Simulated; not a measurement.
# C2H5NOSe: single points with varied inputs

Aim: run C2H5NOSe under a spread of inputs, and see what each costs and gives.

Method: the settings change from run to run; program: unnamed code, Gaussian basis.

### Step 1. The geometry

The structure was relaxed beforehand with PBE0-D4 in a triple-zeta def2 set.

SMILES `NC(=O)C[SeH]`, 10 atoms, charge 0, spin multiplicity 1.

Atoms are counted from 1 here; the program's logs count them from 0.

Bond lengths: N1–C2 1.347 Å, N1–H6 1.006 Å, N1–H7 1.005 Å, C2–O3 1.213 Å, C2–C4 1.519 Å, C4–Se5 1.953 Å, C4–H8 1.087 Å, C4–H9 1.092 Å, Se5–H10 1.469 Å. Angles: C2–N1–H6 120.6°, C2–N1–H7 118.4°, H6–N1–H7 120.6°, N1–C2–O3 123.9°, N1–C2–C4 116.9°, O3–C2–C4 119.2°, C2–C4–Se5 118.6°, C2–C4–H8 108.0°, C2–C4–H9 107.8°, Se5–C4–H8 109.9°, Se5–C4–H9 104.6°, H8–C4–H9 107.5°, C4–Se5–H10 95.1°.

### Step 2. SVWN5/STO-3G

Options: atoms shaken by 0.08 Å, density fitting with cc-pVTZ-jkfit, a point charge of 2.00 e beside it, relativity set to none, the search for lower states set to light.

Contents of in.yaml:

```yaml
crystal:
  periodic: [false, false, false]
  atoms:
    - {symbol: N, position_ang: [1.311051, -0.116133, 0.383222]}
    - {symbol: C, position_ang: [0.277470, -0.481314, 0.501318]}
    - {symbol: O, position_ang: [0.028937, -1.242194, 1.707260]}
    - {symbol: C, position_ang: [-1.047646, -0.242706, -0.265729]}
    - {symbol: Se, position_ang: [-0.793668, 1.257685, -1.561217]}
    - {symbol: H, position_ang: [1.564670, 0.578292, -0.380507]}
    - {symbol: H, position_ang: [2.258175, -0.411649, 1.020754]}
    - {symbol: H, position_ang: [-1.827755, -0.213654, 0.204796]}
    - {symbol: H, position_ang: [-0.870996, -1.145268, -1.025499]}
    - {symbol: H, position_ang: [-0.881288, 2.308682, -0.664379]}
basis:
  gaussian: {orbitals: STO-3G, fitting: {mean_field: cc-pVTZ-jkfit}, point_charges: [{charge: 2.00, position_ang: [4.761, 0.169, -0.765]}]}
hamiltonian: {xc: {name: SVWN5}, pseudopotentials: {relativity: none}}
scf: {lower_state_search: light}
output: {forces: true}
```

On the command line:

```sh
$ dft run in.yaml --threads 4 --pin off --events-out ev --progress --plain --max-ram 10444MiB
```

Standard output, shortened:

```text
Functional definition: SVWN5
  name "SVWN5"
  cite "Dirac, Proc. Camb. Phil. Soc. 26, 376 (1930) doi:10.1017/S0305004100016108"
  cite "Slater, Phys. Rev. 81, 385 (1951) doi:10.1103/PhysRev.81.385"
  cite "Vosko, Wilk & Nusair, Can. J. Phys. 58, 1200 (1980) doi:10.1139/p80-159"
[...]
673 factors; integrals over basis functions are off by at most 1.8e-2 eV
[...]
mean field -70088.39078161 eV, -2575.7008536067 hartree, gradient 3.7e-5 eV, S^2 0.000000; 0 other end points of the search recorded, 0 dependent functions left out
[...]
reference -70088.39080285 eV, -2575.7008543870 hartree; 33, 33 occupied and 10, 10 virtual orbitals, 673 factors
Total energy: -70088.39080285 eV, -2575.7008543870 hartree
Atom 0 at     1.311051    -0.116133     0.383222 Å, force    34.514523    11.230031    -4.792575 eV/Å
Atom 1 at     0.277470    -0.481314     0.501318 Å, force   -32.963651   -15.116673    13.669606 eV/Å
Atom 2 at     0.028937    -1.242194     1.707260 Å, force     0.748464     2.660752    -5.265301 eV/Å
Atom 3 at    -1.047646    -0.242706    -0.265729 Å, force    14.889884    -1.284647   -10.875005 eV/Å
Atom 4 at    -0.793668     1.257685    -1.561217 Å, force     0.321931    -2.104678    -1.416254 eV/Å
Atom 5 at     1.564670     0.578292    -0.380507 Å, force    -0.399785     0.615063    -0.562758 eV/Å
Atom 6 at     2.258175    -0.411649     1.020754 Å, force    -3.963445     0.606971    -1.271991 eV/Å
Atom 7 at    -1.827755    -0.213654     0.204796 Å, force   -11.106760     0.019657     7.165939 eV/Å
Atom 8 at    -0.870996    -1.145268    -1.025499 Å, force    -1.849335     1.695830     1.626186 eV/Å
Atom 9 at    -0.881288     2.308682    -0.664379 Å, force    -0.371346     1.709639     1.851915 eV/Å
Dipole moment:     0.092497     0.291069    -0.133223 e Å
```

It took 0.35 s on 4 threads of Arm Neoverse V1, shared host.

Largest force 38.755 eV/Å, dipole 1.60 D.

### Step 3. wB97M-V/aug-pcseg-2

This run has charge +1, multiplicity 2, coordinates scaled by 0.92, finite nuclei.

Contents of in.yaml:

```yaml
crystal:
  periodic: [false, false, false]
  atoms:
    - {symbol: N, position_ang: [1.323588, -0.082093, 0.301147]}
    - {symbol: C, position_ang: [0.209228, -0.523163, 0.615490]}
    - {symbol: O, position_ang: [0.011769, -1.109315, 1.544258]}
    - {symbol: C, position_ang: [-0.835134, -0.304998, -0.287400]}
    - {symbol: Se, position_ang: [-0.689760, 1.050635, -1.457616]}
    - {symbol: H, position_ang: [1.424042, 0.458939, -0.443354]}
    - {symbol: H, position_ang: [2.030998, -0.222012, 0.879416]}
    - {symbol: H, position_ang: [-1.682151, -0.213157, 0.236903]}
    - {symbol: H, position_ang: [-0.922436, -1.126430, -0.859848]}
    - {symbol: H, position_ang: [-0.793601, 2.024492, -0.526328]}
basis:
  gaussian: {orbitals: aug-pcseg-2, nuclear_model: gaussian}
total_charge: 1
magnetization: {spin_polarized: true, initial_magnetization: 1}
hamiltonian: {xc: {name: wB97M-V}}
output: {forces: true}
```

The command is unchanged.

Standard output:

```text
Functional definition: wB97M-V
  name "wB97M-V"
  cite "Mardirossian & Head-Gordon, J. Chem. Phys. 144, 214110 (2016) doi:10.1063/1.4952647"
  cite "Becke, J. Chem. Phys. 107, 8554 (1997) doi:10.1063/1.475007"
  cite "Vydrov & Van Voorhis, J. Chem. Phys. 133, 244103 (2010) doi:10.1063/1.3521275"
  # Of w^i u^j: cxij and so on, Table III.
  parameter omega = 0.3/bohr
  parameter cx = 0.15
  parameter cx01 = 1.007
  parameter cx10 = 0.259
  parameter css00 = 0.443
  parameter css04 = -1.437
  parameter css10 = -4.535
  parameter css20 = -3.390
  parameter css43 = 4.278
  parameter cos00 = 1.000
  parameter cos10 = 1.358
  parameter cos20 = 2.924
  parameter cos21 = -8.812
  parameter cos60 = -1.390
  parameter cos61 = 9.142
  parameter b = 6.0
  parameter c = 0.01
  gx(w, u) = 1 - cx + cx01*u + cx10*w
  gss(w, u) = css00 + css04*u^4 + css10*w + css20*w^2 + css43*w^4*u^3
  gos(w, u) = cos00 + cos10*w + (cos20 + cos21*u)*w^2 + (cos60 + cos61*u)*w^6
  exchange = spin_sum(e_x_unif_sr(omega)*gx(b97_w, b97_u_x)) + cx*exact_x_sr(omega) + exact_x_lr(omega)
  correlation = spin_sum(e_c_pw_mod_same_spin*gss(b97_w, b97_u_same))
      + integral(e_c_pw_mod_opposite_spin*gos(b97_w_opposite, b97_u_opposite)) + vv10(b, c)
1537 factors; their error is unknown
626 factors; integrals over basis functions are off by at most 2.9e-5 eV
mean field evaluation 1: about -71011.2832 eV, gradient 6.4e1 eV
mean field evaluation 2: about -70976.2567 eV, gradient 9.9e1 eV
mean field evaluation 4: about -71027.3373 eV, gradient 7.6e0 eV
mean field evaluation 8: about -71027.7615 eV, gradient 5.1e-1 eV
mean field evaluation 16: about -71027.9829 eV, gradient 5.7e-2 eV
mean field evaluation 32: about -71027.9830 eV, gradient 3.8e-5 eV
mean field -71027.98302705 eV, -2610.2302317480 hartree, gradient 3.9e-5 eV, S^2 0.756163; 4 other end points of the search recorded, 0 dependent functions left out
the calculation of the forces begins
reference -71027.98308914 eV, -2610.2302340299 hartree; 33, 32 occupied and 325, 326 virtual orbitals, 1537 factors
Total energy: -71027.98308914 eV, -2610.2302340299 hartree
Atom 0 at     1.323588    -0.082093     0.301147 Å, force     2.552944     0.894876    -1.068971 eV/Å
Atom 1 at     0.209228    -0.523163     0.615490 Å, force     0.387921     2.126593    -2.833745 eV/Å
Atom 2 at     0.011769    -1.109315     1.544258 Å, force    -2.368209    -5.975507     9.104736 eV/Å
Atom 3 at    -0.835134    -0.304998    -0.287400 Å, force    -2.240231     1.169892    -2.501357 eV/Å
Atom 4 at    -0.689760     1.050635    -1.457616 Å, force     0.525588    -0.141755    -4.177733 eV/Å
Atom 5 at     1.424042     0.458939    -0.443354 Å, force     1.071582     2.683445    -3.887528 eV/Å
Atom 6 at     2.030998    -0.222012     0.879416 Å, force     4.078527    -0.667457     2.972826 eV/Å
Atom 7 at    -1.682151    -0.213157     0.236903 Å, force    -3.200310     0.380784     2.013308 eV/Å
Atom 8 at    -0.922436    -1.126430    -0.859848 Å, force    -0.381926    -3.165317    -1.936363 eV/Å
Atom 9 at    -0.793601     2.024492    -0.526328 Å, force    -0.425886     2.694446     2.314825 eV/Å
Dipole moment:     0.114932     0.382289    -0.348780 e Å
```

Run time: 2.2 min. Hardware: 4 threads of Arm Neoverse V1, shared host; peak memory 3.2 GiB.

Largest force 11.145 eV/Å, ⟨S²⟩ 0.756.

### Step 4. CCSD(T)/def2-mTZVP

This run has the search for lower states set to off.

Contents of in.yaml:

```yaml
crystal:
  periodic: [false, false, false]
  atoms:
    - {symbol: N, position_ang: [1.438683, -0.089232, 0.327334]}
    - {symbol: C, position_ang: [0.227422, -0.568656, 0.669011]}
    - {symbol: O, position_ang: [0.012792, -1.205778, 1.678541]}
    - {symbol: C, position_ang: [-0.907754, -0.331520, -0.312392]}
    - {symbol: Se, position_ang: [-0.749739, 1.141994, -1.584365]}
    - {symbol: H, position_ang: [1.547871, 0.498847, -0.481906]}
    - {symbol: H, position_ang: [2.207607, -0.241318, 0.955887]}
    - {symbol: H, position_ang: [-1.828425, -0.231692, 0.257503]}
    - {symbol: H, position_ang: [-1.002647, -1.224381, -0.934618]}
    - {symbol: H, position_ang: [-0.862610, 2.200535, -0.572095]}
basis:
  gaussian: {orbitals: def2-mTZVP}
hamiltonian: {xc: {name: HF}}
correlation: {method: ccsd_t}
scf: {lower_state_search: off}
```

Same command.

Standard output, shortened:

```text
Functional definition: HF
  name "HF"
  cite "Fock, Z. Phys. 61, 126 (1930) doi:10.1007/BF01340294"
  parent pbe
[...]
1223 factors; integrals over basis functions are off by at most 9.7e-4 eV
[...]
mean field -70963.79896675 eV, -2607.8715110375 hartree, gradient 5.1e-6 eV, S^2 0.000000; 0 other end points of the search recorded, 0 dependent functions left out
13 core orbitals not correlated: weight in the atoms' cores, before any rotation towards them, 1.000 or more for the frozen orbitals, at most 0.000 for the correlated occupied ones
reference -70963.79896675 eV, -2607.8715110375 hartree; 20, 20 occupied and 99, 99 virtual orbitals, 1223 factors
second order -23.27523233 eV of doubles, -0.00000000 eV of singles
cycle   1  -23.13981617 eV  change    1.4e-1 eV  update   1.2e-1
[...]
cycle   9  -23.96679770 eV  change   -3.0e-5 eV  update   4.5e-5
perturbative correction -0.90051700 eV, -0.0330933894 hartree
Total energy: -70988.66628145 eV, -2608.7853679969 hartree
Checks for a lower state left out: stability, starts, cluster_reference, orbital_swaps, neighbouring_geometries, increment
```

Run time: 18 s. Hardware: 4 threads of Arm Neoverse V1, shared host; peak memory 0.91 GiB.

T1 0.013.

### Step 5. RPBE/cc-pVDZ

Changes to in.yaml since step 4:

```diff
@@ -14,5 +14,4 @@
 basis:
-  gaussian: {orbitals: def2-mTZVP}
-hamiltonian: {xc: {name: HF}}
-correlation: {method: ccsd_t}
-scf: {lower_state_search: off}
+  gaussian: {orbitals: cc-pVDZ}
+hamiltonian: {xc: {name: RPBE}}
+output: {forces: true}
```

The command is unchanged.

Standard output, shortened:

```text
Functional definition: RPBE
  name "RPBE"
  cite "Hammer, Hansen & Nørskov, Phys. Rev. B 59, 7413 (1999) doi:10.1103/PhysRevB.59.7413"
  cite "Perdew, Burke & Ernzerhof, Phys. Rev. Lett. 77, 3865 (1996) doi:10.1103/PhysRevLett.77.3865"
[...]
1367 factors; their error is unknown
[...]
mean field -71038.45087092 eV, -2610.6149179150 hartree, gradient 6.6e-5 eV, S^2 0.000000; 0 other end points of the search recorded, 0 dependent functions left out
[...]
reference -71038.45090152 eV, -2610.6149190394 hartree; 33, 33 occupied and 75, 75 virtual orbitals, 1367 factors
Total energy: -71038.45090152 eV, -2610.6149190394 hartree
Atom 0 at     1.438683    -0.089232     0.327334 Å, force     0.470301     0.135227    -0.228619 eV/Å
Atom 1 at     0.227422    -0.568656     0.669011 Å, force    -0.108820     0.416253    -0.681711 eV/Å
Atom 2 at     0.012792    -1.205778     1.678541 Å, force    -0.401424    -1.089809     1.696039 eV/Å
Atom 3 at    -0.907754    -0.331520    -0.312392 Å, force     0.045924     0.119742    -0.026553 eV/Å
Atom 4 at    -0.749739     1.141994    -1.584365 Å, force    -0.003307     0.229714    -0.897384 eV/Å
Atom 5 at     1.547871     0.498847    -0.481906 Å, force     0.132232     0.398787    -0.551144 eV/Å
Atom 6 at     2.207607    -0.241318     0.955887 Å, force     0.531585    -0.083671     0.416886 eV/Å
Atom 7 at    -1.828425    -0.231692     0.257503 Å, force    -0.530960     0.017580     0.309762 eV/Å
Atom 8 at    -1.002647    -1.224381    -0.934618 Å, force    -0.098556    -0.472146    -0.367960 eV/Å
Atom 9 at    -0.862610     2.200535    -0.572095 Å, force    -0.036975     0.328322     0.330685 eV/Å
Dipole moment:     0.276201     0.295789    -0.283113 e Å
```

Run time: 1.2 s. Hardware: 4 threads of Arm Neoverse V1, shared host.

Largest force 2.056 eV/Å, dipole 2.37 D.

### Step 6. r2SCAN0/def2-mTZVPP

Set apart from the defaults: a point charge of 2.00 e beside it, D3(BJ) with three-body dispersion, the search for lower states set to full.

Changes to in.yaml since step 5:

```diff
@@ -14,4 +14,4 @@
 basis:
-  gaussian: {orbitals: cc-pVDZ}
-hamiltonian: {xc: {name: RPBE}}
-output: {forces: true}
+  gaussian: {orbitals: def2-mTZVPP, point_charges: [{charge: 2.00, position_ang: [6.291, 0.972, -0.813]}]}
+hamiltonian: {xc: {name: r2SCAN0}, dispersion: d3bjatm}
+scf: {lower_state_search: full}
```

Launched as before.

Standard output, shortened:

```text
Functional definition: r2SCAN0
  name "r2SCAN0"
  cite "Bursch, Neugebauer, Ehlert & Grimme, J. Chem. Phys. 156, 134105 (2022) doi:10.1063/5.0086040"
  cite "Furness, Kaplan, Ning, Perdew & Sun, J. Phys. Chem. Lett. 11, 8208 (2020) doi:10.1021/acs.jpclett.0c02405"
  cite "Furness, Kaplan, Ning, Perdew & Sun, J. Phys. Chem. Lett. 11, 9248 (2020) doi:10.1021/acs.jpclett.0c03077"
  parent r2scan
[...]
1367 factors; their error is unknown
[...]
mean field -71039.90234195 eV, -2610.6682584912 hartree, gradient 3.2e-5 eV, S^2 0.000000; 0 other end points of the search recorded, 0 dependent functions left out
reference -71039.90234880 eV, -2610.6682587430 hartree; 33, 33 occupied and 114, 114 virtual orbitals, 1367 factors
Total energy: -71039.97575113 eV, -2610.6709562291 hartree
```

It took 3 s on 4 threads of Arm Neoverse V1, shared host; peak memory 0.33 GiB.

(Part 1 of 2 ends here.)
